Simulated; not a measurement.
# AlNi₃: a line through a two-coordinate scan

Aim: follow the energy of AlNi3 (Fm-3m, No. 225; 4 atoms in the cell) along one coordinate, length along [111] over the lengths across it, with the other held at volume per atom = 10.080 Å³.

Method: DFT PBEsol, scalar-relativistic, plane waves, PAW.

74 further runs of the same task are left out: 1 for a known fault of the program, 73 set aside as unsound or not needed.

**1. The starting structure**

Symmetry: Fm-3m, No. 225, cubic system. The conventional cell has a = 5.597 Å, b = 5.597 Å, c = 5.597 Å, α = 90.00°, β = 90.00°, γ = 90.00°. Around Al (site symmetry m-3m) lie 8 Ni at 2.42 Å. Ni (site symmetry -43m) has 4 Al at 2.42 Å and 4 Ni at 2.42 Å as nearest neighbours. Ni (site symmetry m-3m) has 8 Ni at 2.42 Å as nearest neighbours.

Coordinates:

```
Al Ni
1.0
     0.00000    2.79833    2.79833
     2.79833    0.00000    2.79833
     2.79833    2.79833    0.00000
Al Ni
1 3
Direct
  0.50000 0.50000 0.50000
  0.25000 0.25000 0.25000
  0.00000 0.00000 0.00000
  0.75000 0.75000 0.75000
```

It goes back to an entry of the Materials Project, which need not be the stable form.

It is the result of an earlier relaxation at this level (volume 10.96 Å³/atom; gap on the mesh: none (metal)).

**2. The scan**

The energy is mapped over volume and the cell's shape.

First coordinate, volume per atom: 11 values from 10.080 to 11.833 Å³. Second coordinate, length along [111] over the lengths across it, relative to the cubic cell: 11 values from 0.834 to 1.200.

Nothing else is relaxed (fractional coordinates fixed). Energies count from the relaxed crystal. Points are written as (first, second).

**3. Grid point (10.080 Å³, 0.834)**

File input.yaml:

```yaml
crystal:
  lattice:
    - [-0.3208039228, 2.5710583618, 2.5710583618]
    - [2.5710583618, -0.3208039228, 2.5710583618]
    - [2.5710583618, 2.5710583618, -0.3208039228]
  atoms:
    - { symbol: Al, position: [0.5, 0.5, 0.5] }
    - { symbol: Ni, position: [0.25, 0.25, 0.25] }
    - { symbol: Ni, position: [0.0, 0.0, 0.0] }
    - { symbol: Ni, position: [0.75, 0.75, 0.75] }
basis:
  ecutwfc: 520.0
kpoints:
  mp_grid: { grid: [14, 14, 14] }
hamiltonian:
  xc: pbesol
  pseudopotentials: { kind: paw, paw: { folder: soft_1 } }
scf:
  occupations: { method: gaussian, width: 0.15 }
output:
  forces: true
  stress: true
  eigenvalues: true
```

The run is started by

```console
dft run input.yaml --threads 4 --pin off --max-ram 8192MiB --backend cpu --events-out ev --progress --plain --runs-dir out
```

Standard output, shortened:

```text
Warning: <dir> the record states the generating functional pbe (its physics header spells it `PBE`), which answers neither for hamiltonian.xc's functional nor for the pbesol family's — results may be inconsistent (PPs are generated against a specific XC)
[...]
Warning: RAYON_NUM_THREADS=4 ignored (pool sized by the plan → 4); use --threads N
[...]
Pseudopotentials: kind: paw
Pseudopotential: Al, paw, valence charge 3, recommended cutoff 420 eV (normal), <dir>
Pseudopotential: Ni, paw, valence charge 18, recommended cutoff 420 eV (normal), <dir>
Functional definition: PBEsol
[...]
Crystal: 4 atoms, lattice volume = 40.320 Å³
Basis set: ecut = 520 eV, 1091 PW (Γ), exchange–correlation on 60×60×60 points (8 copies of the dense FFT grid, shifted against one another)
Bands: 35, of which v1, the nominal top of the filled ones, is band 29 counted from 1 (28 counted from 0)
Symmetry: 12 space group operations
Space group: R-3m (ITA 166), of the structure as read, at distance tolerance 3.4e-5 Å
k-points: 288 of 2744
[...]
SCF iter   1: F=—  HF=-17939.892935 eV  |F-HF|=—  |Δ(HF+E_count)|=         —  Δρ=5.36e-2  dr2=1.16e0  ethr=3.10e-3  ⟨swp⟩=5.2  Hψ=40370  notcnv=0
[...]
SCF iter   9: F=-17939.468431 eV  HF=-17939.468431 eV  |F-HF|=8.88e-8  |Δ(HF+E_count)|=   1.44e-7  Δρ=1.79e-5  dr2=9.18e-8  ethr=1.75e-10  ⟨swp⟩=10.1  Hψ=51574  notcnv=0
[...]
SCF converged after 9 iterations
Free energy (F): -17939.468431 eV
[...]
E sigma→0 (E₀):  -17939.453892 eV
Entropy (-TS):   -0.029078 eV (-7.269 meV/atom)
Fermi energy:    18.005664 eV
[...]
--- Forces (eV/Å), atoms counted from 1 ---
  atom   1  Al     0.00000000     0.00000000     0.00000000
  atom   2  Ni     0.29338804     0.29338804     0.29338804
  atom   3  Ni    -0.00000000     0.00000000     0.00000000
  atom   4  Ni    -0.29338804    -0.29338804    -0.29338804
[...]
--- Stress (GPa, compression-positive) ---
       31.468932      32.813641      32.813641
       32.813641      31.468932      32.813641
       32.813641      32.813641      31.468932
  P = ⅓ Tr σ = 31.4689 GPa (314.689 kbar)
--- Band table (eV; the first three rows and the last of 288) ---
[...]
```

Run time: 7.7 s. Hardware: 4 threads of AMD EPYC 7R43 (Zen 3), shared host; peak memory 0.7 GiB.

On the map this point reads 395 meV/atom.

**4. A further run, with the input changed**

input.yaml, as its differences from that of step 3:

```diff
@@ -19,5 +19,7 @@
   occupations: { method: gaussian, width: 0.15 }
+  convergence: { dr2_threshold: -1.0e-06 }
+  max_iter: 60
 output:
   forces: true
+  eigenvalues: true
   stress: true
-  eigenvalues: true
```

The run is started by

```console
dft run input.yaml --threads 4 --pin off --max-ram 8192MiB --backend cpu --events-out ev --progress --plain --runs-dir out
```

Standard output:

```text
Error: invalid value for `scf.convergence.dr2_threshold`: must be finite and > 0; got -0.000001 eV
```

It took 0.05 s on 4 threads of AMD EPYC 7R43 (Zen 3), shared host; peak memory 0.04 GiB.

**5. Diagnosis**

The program refused the input before any cycle. The line that matters: «invalid value for `scf.convergence.dr2_threshold`: must be finite and > 0; got -0.000001 eV»

The suspect setting: scf.convergence.dr2_threshold is -1.0e-06. The program checks this value's range before starting, and it fails the check.

Fix: delete scf.convergence.dr2_threshold (the default then holds).

**6. Grid point (10.080 Å³, 0.865)**

input.yaml, as its differences from that of step 3:

```diff
@@ -2,5 +2,5 @@
   lattice:
-    - [-0.3208039228, 2.5710583618, 2.5710583618]
-    - [2.5710583618, -0.3208039228, 2.5710583618]
-    - [2.5710583618, 2.5710583618, -0.3208039228]
+    - [-0.2580813051, 2.598907312, 2.598907312]
+    - [2.598907312, -0.2580813051, 2.598907312]
+    - [2.598907312, 2.598907312, -0.2580813051]
   atoms:
```

The run is started by

```console
dft run input.yaml --threads 4 --pin off --max-ram 8192MiB --backend cpu --events-out ev --progress --plain --runs-dir out
```

Standard output, shortened:

```text
Warning: <dir> the record states the generating functional pbe (its physics header spells it `PBE`), which answers neither for hamiltonian.xc's functional nor for the pbesol family's — results may be inconsistent (PPs are generated against a specific XC)
[...]
Warning: RAYON_NUM_THREADS=4 ignored (pool sized by the plan → 4); use --threads N
[...]
[... 4 set-up lines as earlier in the session ...]
[...]
Crystal: 4 atoms, lattice volume = 40.320 Å³
Basis set: ecut = 520 eV, 1103 PW (Γ), exchange–correlation on 60×60×60 points (8 copies of the dense FFT grid, shifted against one another)
Bands: 35, of which v1, the nominal top of the filled ones, is band 29 counted from 1 (28 counted from 0)
[... 2 set-up lines as earlier in the session ...]
k-points: 288 of 2744
[...]
SCF iter   1: F=—  HF=-17940.393947 eV  |F-HF|=—  |Δ(HF+E_count)|=         —  Δρ=4.72e-2  dr2=9.70e-1  ethr=3.10e-3  ⟨swp⟩=5.3  Hψ=40757  notcnv=0
[...]
SCF iter   9: F=-17939.995674 eV  HF=-17939.995674 eV  |F-HF|=3.98e-8  |Δ(HF+E_count)|=   1.14e-7  Δρ=1.29e-5  dr2=4.73e-8  ethr=1.75e-10  ⟨swp⟩=10.3  Hψ=51820  notcnv=0
[...]
SCF converged after 9 iterations
Free energy (F): -17939.995674 eV
[...]
E sigma→0 (E₀):  -17939.981755 eV
Entropy (-TS):   -0.027839 eV (-6.960 meV/atom)
Fermi energy:    17.988860 eV
[...]
--- Forces (eV/Å), atoms counted from 1 ---
  atom   1  Al     0.00000000    -0.00000000     0.00000000
  atom   2  Ni     0.21775058     0.21775058     0.21775058
  atom   3  Ni    -0.00000000    -0.00000000    -0.00000000
  atom   4  Ni    -0.21775058    -0.21775058    -0.21775058
[...]
--- Stress (GPa, compression-positive) ---
       27.219556      24.866822      24.866822
       24.866822      27.219556      24.866822
       24.866822      24.866822      27.219556
  P = ⅓ Tr σ = 27.2196 GPa (272.196 kbar)
--- Band table (eV; the first three rows and the last of 288) ---
[...]
```

Wall time 8.4 s (4 threads of AMD EPYC 7R43 (Zen 3), shared host); peak memory 0.7 GiB.

On the map this point reads 263 meV/atom.

**7. Grid point (10.080 Å³, 0.897)**

input.yaml, as its differences from that of step 6:

```diff
@@ -2,5 +2,5 @@
   lattice:
-    - [-0.2580813051, 2.598907312, 2.598907312]
-    - [2.598907312, -0.2580813051, 2.598907312]
-    - [2.598907312, 2.598907312, -0.2580813051]
+    - [-0.1945628313, 2.6279153785, 2.6279153785]
+    - [2.6279153785, -0.1945628313, 2.6279153785]
+    - [2.6279153785, 2.6279153785, -0.1945628313]
   atoms:
```

The run is started by

```console
dft run input.yaml --threads 4 --pin off --max-ram 8192MiB --backend cpu --events-out ev --progress --plain --runs-dir out
```

Standard output, shortened:

```text
[...]
SCF converged after 9 iterations
Free energy (F): -17940.384388 eV
[...]
E sigma→0 (E₀):  -17940.370799 eV
Entropy (-TS):   -0.027178 eV (-6.795 meV/atom)
Fermi energy:    17.976963 eV
[...]
--- Forces (eV/Å), atoms counted from 1 ---
  atom   1  Al    -0.00000000     0.00000000     0.00000000
  atom   2  Ni     0.15136346     0.15136346     0.15136346
  atom   3  Ni    -0.00000000    -0.00000000     0.00000000
  atom   4  Ni    -0.15136346    -0.15136346    -0.15136346
[...]
--- Stress (GPa, compression-positive) ---
       24.049493      17.616452      17.616452
       17.616452      24.049493      17.616452
       17.616452      17.616452      24.049493
  P = ⅓ Tr σ = 24.0495 GPa (240.495 kbar)
--- Band table (eV; the first three rows and the last of 288) ---
[...]
```

It took 6.4 s on 4 threads of AMD EPYC 7R43 (Zen 3), shared host; peak memory 0.71 GiB.

On the map this point reads 166 meV/atom.

**8. The run at (10.080 Å³, 0.930)**

input.yaml, as its differences from that of step 7:

```diff
@@ -2,5 +2,5 @@
   lattice:
-    - [-0.1945628313, 2.6279153785, 2.6279153785]
-    - [2.6279153785, -0.1945628313, 2.6279153785]
-    - [2.6279153785, 2.6279153785, -0.1945628313]
+    - [-0.1305007022, 2.6579758396, 2.6579758396]
+    - [2.6579758396, -0.1305007022, 2.6579758396]
+    - [2.6579758396, 2.6579758396, -0.1305007022]
   atoms:
```

The run is started by

```console
dft run input.yaml --threads 4 --pin off --max-ram 8192MiB --backend cpu --events-out ev --progress --plain --runs-dir out
```

Standard output, shortened:

```text
Warning: <dir> the record states the generating functional pbe (its physics header spells it `PBE`), which answers neither for hamiltonian.xc's functional nor for the pbesol family's — results may be inconsistent (PPs are generated against a specific XC)
[...]
Warning: RAYON_NUM_THREADS=4 ignored (pool sized by the plan → 4); use --threads N
[...]
[... 4 set-up lines as earlier in the session ...]
[...]
Crystal: 4 atoms, lattice volume = 40.320 Å³
Basis set: ecut = 520 eV, 1085 PW (Γ), exchange–correlation on 60×60×60 points (8 copies of the dense FFT grid, shifted against one another)
Bands: 35, of which v1, the nominal top of the filled ones, is band 29 counted from 1 (28 counted from 0)
[... 2 set-up lines as earlier in the session ...]
k-points: 288 of 2744
[...]
SCF iter   1: F=—  HF=-17941.017670 eV  |F-HF|=—  |Δ(HF+E_count)|=         —  Δρ=3.98e-2  dr2=7.78e-1  ethr=3.10e-3  ⟨swp⟩=5.2  Hψ=40325  notcnv=0
[...]
SCF iter   9: F=-17940.645873 eV  HF=-17940.645873 eV  |F-HF|=7.88e-9  |Δ(HF+E_count)|=   8.25e-8  Δρ=6.66e-6  dr2=1.28e-8  ethr=1.75e-10  ⟨swp⟩=9.6  Hψ=47865  notcnv=0
[...]
SCF converged after 9 iterations
Free energy (F): -17940.645873 eV
[...]
E sigma→0 (E₀):  -17940.632258 eV
Entropy (-TS):   -0.027229 eV (-6.807 meV/atom)
Fermi energy:    17.968828 eV
[...]
--- Forces (eV/Å), atoms counted from 1 ---
  atom   1  Al     0.00000000     0.00000000     0.00000000
  atom   2  Ni     0.09328712     0.09328712     0.09328712
  atom   3  Ni    -0.00000000    -0.00000000     0.00000000
  atom   4  Ni    -0.09328712    -0.09328712    -0.09328712
[...]
--- Stress (GPa, compression-positive) ---
       21.895315      11.074254      11.074254
       11.074254      21.895315      11.074254
       11.074254      11.074254      21.895315
  P = ⅓ Tr σ = 21.8953 GPa (218.953 kbar)
--- Band table (eV; the first three rows and the last of 288) ---
[...]
```

Wall time 7.9 s (4 threads of AMD EPYC 7R43 (Zen 3), shared host); peak memory 0.7 GiB.

Energy on the map's scale: 100 meV/atom.

**9. Point (10.080 Å³, 0.964)**

input.yaml, as its differences from that of step 8:

```diff
@@ -2,5 +2,5 @@
   lattice:
-    - [-0.1305007022, 2.6579758396, 2.6579758396]
-    - [2.6579758396, -0.1305007022, 2.6579758396]
-    - [2.6579758396, 2.6579758396, -0.1305007022]
+    - [-0.0655646495, 2.6892525576, 2.6892525576]
+    - [2.6892525576, -0.0655646495, 2.6892525576]
+    - [2.6892525576, 2.6892525576, -0.0655646495]
   atoms:
@@ -23 +23,5 @@
   eigenvalues: true
+  write_density: true
+  write_potential: true
+  elf: true
+  volumetric_format: npy
```

The run is started by

```console
dft run input.yaml --threads 4 --pin off --max-ram 8192MiB --backend cpu --events-out ev --progress --plain --runs-dir out
```

Standard output:

```text
Warning: <dir> the record states the generating functional pbe (its physics header spells it `PBE`), which answers neither for hamiltonian.xc's functional nor for the pbesol family's — results may be inconsistent (PPs are generated against a specific XC)
Warning: <dir> the record states the generating functional pbe (its physics header spells it `PBE`), which answers neither for hamiltonian.xc's functional nor for the pbesol family's — results may be inconsistent (PPs are generated against a specific XC)
Warning: RAYON_NUM_THREADS=4 ignored (pool sized by the plan → 4); use --threads N
Engine: dft, x86_64-unknown-linux-gnu
[... 4 set-up lines as earlier in the session ...]
  exchange = pbesol_x
  correlation = pbesol_c
Crystal: 4 atoms, lattice volume = 40.320 Å³
Basis set: ecut = 520 eV, 1085 PW (Γ), exchange–correlation on 60×60×60 points (8 copies of the dense FFT grid, shifted against one another)
Bands: 35, of which v1, the nominal top of the filled ones, is band 29 counted from 1 (28 counted from 0)
[... 2 set-up lines as earlier in the session ...]
k-points: 288 of 2744
Non-local potential: Al, projectors of the file, l = 0: 2, l = 1: 2, l = 2: 1
Non-local potential: Ni, projectors of the file, l = 0: 3, l = 1: 2, l = 2: 3, l = 3: 1
PAW form: soft (Blöchl's): semilocal exchange-correlation on the pseudo side does not see the compensation charge
PAW frozen core: Al, regenerated for the run's functional, and the local potential with it (the file was generated under x = pbe(κ = 0.804, μ = 0.2195149727645171), c = pbe(β = 0.06672455060314922))
PAW frozen core: Ni, regenerated for the run's functional, and the local potential with it (the file was generated under x = pbe(κ = 0.804, μ = 0.2195149727645171), c = pbe(β = 0.06672455060314922))
PAW one-centre angular grid: Al, 110 points (default); XC on 64 Gauss nodes
PAW one-centre angular grid: Ni, 590 points (default); XC on 64 Gauss nodes
Initial density: superposition of atomic densities (chi_scale 0.1, normalization cell, long waves kept (reshape's long-wave potential 0.00 eV rms))
Initial wavefunctions: pseudopotential atomic-orbital guess
Functional: x = pbesol(κ = 0.804, μ = 0.12345679012345678), c = pbesol(β = 0.046)
SCF iter   1: F=—  HF=-17941.160676 eV  |F-HF|=—  |Δ(HF+E_count)|=         —  Δρ=3.81e-2  dr2=7.39e-1  ethr=3.10e-3  ⟨swp⟩=5.1  Hψ=40006  notcnv=0
preconditioner: auto → Kerker (q_TF=auto, 2.890 Å⁻¹)  [metal: Δε(μ)=0.000 eV  Ē_g=8.435 eV  σ=0.150 eV  W_gap=0.00  n_scr=14 (ndim 8)  ℏωp=33.6 eV  f_vac=0.000  D(μ)=2.17/eV (n_scr^D=14)]
SCF iter   2: F=—  HF=-17940.971710 eV  |F-HF|=—  |Δ(HF+E_count)|=   1.89e-1  Δρ=2.34e-2  dr2=3.61e-1  ethr=1.30e-3  ⟨swp⟩=2.0  Hψ=13780  notcnv=0  defer=381
SCF iter   3: F=—  HF=-17940.818503 eV  |F-HF|=—  |Δ(HF+E_count)|=   1.53e-1  Δρ=1.42e-2  dr2=9.06e-2  ethr=6.34e-4  ⟨swp⟩=2.0  Hψ=15938  notcnv=0  defer=381
SCF iter   4: F=—  HF=-17940.793299 eV  |F-HF|=—  |Δ(HF+E_count)|=   2.52e-2  Δρ=3.92e-3  dr2=3.66e-3  ethr=1.59e-4  ⟨swp⟩=2.0  Hψ=15613  notcnv=0  defer=381
SCF iter   5: F=—  HF=-17940.794457 eV  |F-HF|=—  |Δ(HF+E_count)|=   1.16e-3  Δρ=1.69e-3  dr2=9.09e-4  ethr=6.43e-6  ⟨swp⟩=2.0  Hψ=19599  notcnv=0  defer=370
SCF iter   6: F=—  HF=-17940.794026 eV  |F-HF|=—  |Δ(HF+E_count)|=   4.31e-4  Δρ=2.12e-4  dr2=1.92e-5  ethr=1.59e-6  ⟨swp⟩=2.0  Hψ=13088  notcnv=0  defer=370
SCF iter   7: F=—  HF=-17940.794030 eV  |F-HF|=—  |Δ(HF+E_count)|=   4.40e-6  Δρ=8.82e-5  dr2=1.78e-6  ethr=3.36e-8  ⟨swp⟩=2.0  Hψ=18052  notcnv=0  defer=372
SCF iter   8: F=—  HF=-17940.794029 eV  |F-HF|=—  |Δ(HF+E_count)|=   6.85e-7  Δρ=3.64e-5  dr2=3.47e-7  ethr=3.11e-9  ⟨swp⟩=2.0  Hψ=14791  notcnv=0  defer=372
SCF iter   9: F=-17940.794029 eV  HF=-17940.794029 eV  |F-HF|=4.42e-9  |Δ(HF+E_count)|=   8.53e-8  Δρ=4.64e-6  dr2=6.34e-9  ethr=1.75e-10  ⟨swp⟩=13.3  Hψ=76138  notcnv=0
SCF 1 converged in 9 iterations: F = -17940.794029 eV  dr2 = 6.34e-9
SCF converged after 9 iterations
Free energy (F): -17940.794029 eV
Harris-Foulkes:  -17940.794029 eV  (|F-HF|=4.42e-9)
Internal energy: -17940.766371 eV  (E = F + TS)
E sigma→0 (E₀):  -17940.780200 eV
Entropy (-TS):   -0.027658 eV (-6.915 meV/atom)
Fermi energy:    17.963961 eV
--- Per-component energies (eV) ---
  E_band       = -823.609620
  E_kinetic    = 1060.479740
  E_local      = -9366.177605  (includes V_loc(G=0)·N_el)
  E_nonlocal   = -332.042329
  E_hartree    = 5047.094449
  E_xc         = -380.138806
  E_vxc        = -473.634308  (∫ρ·V_xc dr)
  E_paw        = -5329.516980  (= ΣΔE_a)
  E_vpaw       = -1806.433684  (= ΣTr[D̂ρ^β])
  E_aug_tail   = 0.001197  (compensation charges beyond the density's cutoff)
  E_ewald      = -8641.077045
  E_core_change = 0.611007  (= ΣΔE_core)
  E_smearing   = -0.027658  (= −TS)
  E_closure    = -0.000000  (closes the sum)
  Σ components = -17940.794029   (vs F -17940.794029, Δ=0.00e0)
--- Forces (eV/Å), atoms counted from 1 ---
  atom   1  Al     0.00000000     0.00000000     0.00000000
  atom   2  Ni     0.04282859     0.04282859     0.04282859
  atom   3  Ni     0.00000000     0.00000000    -0.00000000
  atom   4  Ni    -0.04282859    -0.04282859    -0.04282859
  max |Σ_I F_I| component: 5.55e-17 eV/Å
--- Stress (GPa, compression-positive) ---
       20.663909       5.197304       5.197304
        5.197304      20.663909       5.197304
        5.197304       5.197304      20.663909
  P = ⅓ Tr σ = 20.6639 GPa (206.639 kbar)
--- Band table (eV; the first three rows and the last of 288) ---
  k-point 0: bands = ["-84.9347", "-84.9197", "-84.6586", "-45.5322", "-45.5307", "-45.4996", "-45.4996", "-45.4799", "-45.4799", "-45.2130", "-45.1980", "-45.1980", "7.0665", "13.8134", "13.8134", "13.9937", "13.9937", "14.0928", "15.1639", "15.2517", "15.2517", "16.8950", "16.8950", "16.9644", "17.3357", "17.3357", "17.3911", "17.3911", "23.4732", "23.4732", "23.9246", "24.2385", "24.2385", "24.4884", "26.1194"]
  k-point 1: bands = ["-84.9344", "-84.9198", "-84.6588", "-45.5353", "-45.5283", "-45.5012", "-45.5000", "-45.4799", "-45.4776", "-45.2128", "-45.1983", "-45.1977", "7.1464", "13.7794", "13.8011", "13.9596", "14.0705", "14.1461", "15.1592", "15.2362", "15.2406", "16.8282", "16.8409", "16.8995", "17.3549", "17.3605", "17.3796", "17.3901", "22.5340", "23.2710", "23.6038", "24.4738", "24.6910", "24.7123", "26.3509"]
  k-point 2: bands = ["-84.9336", "-84.9202", "-84.6592", "-45.5393", "-45.5260", "-45.5036", "-45.5008", "-45.4799", "-45.4734", "-45.2125", "-45.1992", "-45.1969", "7.3845", "13.7458", "13.7952", "13.8383", "14.2268", "14.2844", "15.1401", "15.1703", "15.2110", "16.6546", "16.7051", "16.7514", "17.3496", "17.3618", "17.4032", "17.4143", "21.2082", "22.9626", "23.2539", "24.7045", "24.7423", "24.8847", "26.5999"]
  k-point 287: bands = ["-84.9254", "-84.9249", "-84.6627", "-45.5441", "-45.5152", "-45.5085", "-45.5085", "-45.4805", "-45.4805", "-45.2189", "-45.1890", "-45.1890", "10.6021", "11.0969", "13.9491", "13.9491", "14.7431", "14.9348", "14.9348", "15.2019", "15.2019", "15.9499", "15.9499", "15.9562", "17.1669", "17.1669", "17.4582", "17.4582", "17.8195", "22.2436", "22.2436", "22.9703", "22.9703", "23.7737", "26.4520"]
```

Wall time 8.1 s (4 threads of AMD EPYC 7R43 (Zen 3), shared host); peak memory 0.71 GiB.

The maps below are laid out on this run's own conventional cell (a, b, c = 3.896, 3.896, 9.202 Å).

Density in a lattice plane of the grid's cell (edges 3.90 and 9.20 Å, at 0.000 of the third edge), which holds Al and Ni.

Ten even steps from ' ' (0.05 e/Å³) to '@' (64.25 e/Å³):
```
..                  
                    
                    
..                  
@@::              ::
..                  
                    
                    
                    
                    
                    
                    
                    
..                  
@@::              ::
..                  
                    
                    
..                  
@@::              ::
```
Columns run along the first of these edges and rows up along the second, over one cell in 10 and 20 even steps from the bottom left corner. Atoms in the plane (fractional): Al at (1.00, 0.50), Ni at (1.00, 0.25), Ni at (0.00, 0.00), Ni at (1.00, 0.75).

ELF in the same plane.

Values, 12 rows by 6 columns:
```
0.19 0.19 0.32 0.28 0.32 0.19
0.20 0.19 0.43 0.45 0.43 0.19
0.97 0.29 0.32 0.37 0.32 0.29
0.22 0.19 0.29 0.23 0.29 0.19
0.36 0.48 0.33 0.22 0.33 0.48
0.71 0.17 0.43 0.31 0.43 0.17
0.36 0.48 0.33 0.22 0.33 0.48
0.22 0.19 0.29 0.23 0.29 0.19
0.97 0.29 0.32 0.37 0.32 0.29
0.20 0.19 0.43 0.45 0.43 0.19
0.19 0.19 0.32 0.28 0.32 0.19
0.97 0.28 0.29 0.31 0.29 0.28
```
Columns run along the first of these edges and rows up along the second, over one cell in 6 and 12 even steps from the bottom left corner. Atoms in the plane (fractional): Al at (1.00, 0.50), Ni at (1.00, 0.25), Ni at (0.00, 0.00), Ni at (1.00, 0.75).

Both are smooth fields of the valence electrons: close to the nuclei they are not physical.

Outside the cores ELF peaks at 0.49 in the shell around Al, 1.0 Å from Al; 0.48 beside Al, off the lines to its neighbours, 1.1 Å from Al.

That is 63 meV/atom from the zero.

[end of part 1 of 2]
